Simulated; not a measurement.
# C: from a guess to a relaxed structure

Aim: relax a trial structure of C and see where it ends.

Method: DFT PBE, scalar-relativistic, plane waves, PAW.

### 1 The starting structure

It takes space group P23 (No. 195, cubic). The conventional cell has a = 4.512 Å, b = 4.512 Å, c = 4.512 Å, α = 90.00°, β = 90.00°, γ = 90.00°. C (site symmetry 1) has 4 C at 1.46 to 1.66 Å as nearest neighbours.

Structure file:

```cif
data_structure
_symmetry_space_group_name_H-M 'P23'
_symmetry_Int_Tables_number 195
_cell_length_a 4.5120
_cell_length_b 4.5120
_cell_length_c 4.5120
_cell_angle_alpha 90.000
_cell_angle_beta 90.000
_cell_angle_gamma 90.000
_cell_volume 91.86
loop_
_atom_site_label
_atom_site_type_symbol
_atom_site_symmetry_multiplicity
_atom_site_Wyckoff_symbol
_atom_site_fract_x
_atom_site_fract_y
_atom_site_fract_z
_atom_site_occupancy
C1 C 12 j 0.91628 0.33631 0.85558 1
```

Recipe of the guess: 4-connected net of one element (P23, No. 195). Lengths come from tabulated atomic sizes and are only a guess.

### 2 Probe: one point on a coarse mesh

input.yaml reads:

```yaml
crystal:
  lattice:
    - [4.51198576, 0.0, 0.0]
    - [0.0, 4.51198576, 0.0]
    - [0.0, 0.0, 4.51198576]
  atoms:
    - { symbol: C, position: [0.91628201, 0.33631499, 0.85557501] }
    - { symbol: C, position: [0.66368501, 0.14442499, 0.91628201] }
    - { symbol: C, position: [0.85557501, 0.08371799, 0.66368501] }
    - { symbol: C, position: [0.33631499, 0.85557501, 0.91628201] }
    - { symbol: C, position: [0.33631499, 0.14442499, 0.08371799] }
    - { symbol: C, position: [0.08371799, 0.66368501, 0.85557501] }
    - { symbol: C, position: [0.85557501, 0.91628201, 0.33631499] }
    - { symbol: C, position: [0.08371799, 0.33631499, 0.14442499] }
    - { symbol: C, position: [0.14442499, 0.91628201, 0.66368501] }
    - { symbol: C, position: [0.66368501, 0.85557501, 0.08371799] }
    - { symbol: C, position: [0.14442499, 0.08371799, 0.33631499] }
    - { symbol: C, position: [0.91628201, 0.66368501, 0.14442499] }
basis:
  ecutwfc: 420
kpoints:
  mp_grid: { grid: [4, 4, 4] }
hamiltonian:
  xc: pbe
scf:
  occupations: { method: gaussian, width: 0.1 }
  lower_state_search: "off"
output:
  forces: true
  stress: true
  eigenvalues: true
```

Launch:

```console
dft run input.yaml --threads 1 --pin off --max-ram 2560MiB --backend cpu --events-out ev --progress --plain --runs-dir out
```

The program printed, cut to the lines that bear on the results:

```text
Warning: RAYON_NUM_THREADS=1 ignored (pool sized by the plan → 1); use --threads N
[...]
Pseudopotentials: kind: paw
Pseudopotential: C, paw, valence charge 4, recommended cutoff 420 eV (normal), C.paw
Functional definition: PBE
[...]
Crystal: 12 atoms, lattice volume = 91.855 Å³
Basis set: ecut = 420 eV, 1791 PW (Γ), exchange–correlation on 64×64×64 points (8 copies of the dense FFT grid, shifted against one another)
Bands: 36, of which v1, the nominal top of the filled ones, is band 24 counted from 1 (23 counted from 0)
Symmetry: 12 space group operations
Space group: P23 (ITA 195), of the structure as read, at distance tolerance 4.5e-5 Å
k-points: 11 of 64 (time reversal used)
[...]
Entropy (-TS):   -0.010674 eV (-0.889 meV/atom)
Fermi energy:    8.946758 eV
[...]
--- Forces (eV/Å), atoms counted from 1 ---
  atom   1  C     -0.29849936     1.98395738    -0.94144232
  atom   2  C     -1.98395738     0.94144232    -0.29849936
  atom   3  C     -0.94144232     0.29849936    -1.98395738
  atom   4  C      1.98395738    -0.94144232    -0.29849936
  atom   5  C      1.98395738     0.94144232     0.29849936
  atom   6  C      0.29849936    -1.98395738    -0.94144232
  atom   7  C     -0.94144232    -0.29849936     1.98395738
  atom   8  C      0.29849936     1.98395738     0.94144232
[...]
--- Stress (GPa, compression-positive) ---
       33.299604       0.000000       0.000000
        0.000000      33.299604       0.000000
       -0.000000       0.000000      33.299604
  P = ⅓ Tr σ = 33.2996 GPa (332.996 kbar)
--- Band table (eV; the first three rows and the last of 11) ---
[...]
```

Wall time 3 s (1 thread of Intel Xeon Platinum 8259CL at 2.50GHz (Skylake/Cascade Lake), shared host); peak memory 0.36 GiB.

Read-out: pressure 33.3 GPa, largest force 2.22 eV/Å, gap on this mesh none (metal). A cheap, loose relaxation comes first.

### 3 Spin check on a coarse mesh

input.yaml reads:

```yaml
crystal:
  lattice:
    - [4.51198576, 0.0, 0.0]
    - [0.0, 4.51198576, 0.0]
    - [0.0, 0.0, 4.51198576]
  atoms:
    - { symbol: C, position: [0.91628201, 0.33631499, 0.85557501], spin: 1.0 }
    - { symbol: C, position: [0.66368501, 0.14442499, 0.91628201], spin: 1.0 }
    - { symbol: C, position: [0.85557501, 0.08371799, 0.66368501], spin: 1.0 }
    - { symbol: C, position: [0.33631499, 0.85557501, 0.91628201], spin: 1.0 }
    - { symbol: C, position: [0.33631499, 0.14442499, 0.08371799], spin: 1.0 }
    - { symbol: C, position: [0.08371799, 0.66368501, 0.85557501], spin: 1.0 }
    - { symbol: C, position: [0.85557501, 0.91628201, 0.33631499], spin: 1.0 }
    - { symbol: C, position: [0.08371799, 0.33631499, 0.14442499], spin: 1.0 }
    - { symbol: C, position: [0.14442499, 0.91628201, 0.66368501], spin: 1.0 }
    - { symbol: C, position: [0.66368501, 0.85557501, 0.08371799], spin: 1.0 }
    - { symbol: C, position: [0.14442499, 0.08371799, 0.33631499], spin: 1.0 }
    - { symbol: C, position: [0.91628201, 0.66368501, 0.14442499], spin: 1.0 }
basis:
  ecutwfc: 420
kpoints:
  mp_grid: { grid: [4, 4, 4] }
hamiltonian:
  xc: pbe
scf:
  occupations: { method: gaussian, width: 0.1 }
  lower_state_search: "off"
output:
  forces: true
  stress: true
  eigenvalues: true
  populations: true
magnetization:
  spin_polarized: true
```

Launch:

```console
dft run input.yaml --threads 1 --pin off --max-ram 2560MiB --backend cpu --events-out ev --progress --plain --runs-dir out
```

The program printed, cut to the lines that bear on the results:

```text
[...]
SCF converged after 15 iterations
Magnetization: 0.0000 μB (24.0000 up, 24.0000 down)
Absolute magnetization: 0.0000 μB (∫|ρ↑−ρ↓|, with the PAW one-centre terms)
Spin contamination: 0.0000 ħ² per cell (⟨S²⟩ above its minimum at these occupations)
[...]
Free energy (F): -2983.380343 eV
[...]
E sigma→0 (E₀):  -2983.375006 eV
Entropy (-TS):   -0.010674 eV (-0.889 meV/atom)
Fermi energy:    8.946762 eV
[...]
  site symbol       q [e]    m [muB]
     0      C      3.9615     0.0000
     1      C      3.9615     0.0000
     2      C      3.9615     0.0000
     3      C      3.9615     0.0000
     4      C      3.9615     0.0000
     5      C      3.9615     0.0000
     6      C      3.9615     0.0000
     7      C      3.9615     0.0000
     8      C      3.9615     0.0000
     9      C      3.9615     0.0000
    10      C      3.9615     0.0000
    11      C      3.9615     0.0000
  spilling = 0.009623 (of n_electrons = 48.000000)
```

Wall time 12 s (1 thread of Intel Xeon Platinum 8259CL at 2.50GHz (Skylake/Cascade Lake), shared host); peak memory 0.39 GiB.

By site:

| atom | Löwdin electrons |
| --- | --- |
| C1 | 3.96 |
| C2 | 3.96 |
| C3 | 3.96 |
| C4 | 3.96 |
| C5 | 3.96 |
| C6 | 3.96 |
| C7 | 3.96 |
| C8 | 3.96 |
| C9 | 3.96 |
| C10 | 3.96 |
| C11 | 3.96 |
| C12 | 3.96 |

The Löwdin counts miss 0.46 of the 48 electrons, which the atomic orbitals do not span, so they are no charges.

The same cell is solved with trial moments on C. The largest site moment that stays is 0.00 μB and the cell's total 0.00 μB. The workflow keeps spin only above 0.25 μB on a site, so the next run goes without spin.

(Continued in part 2 of 3.)
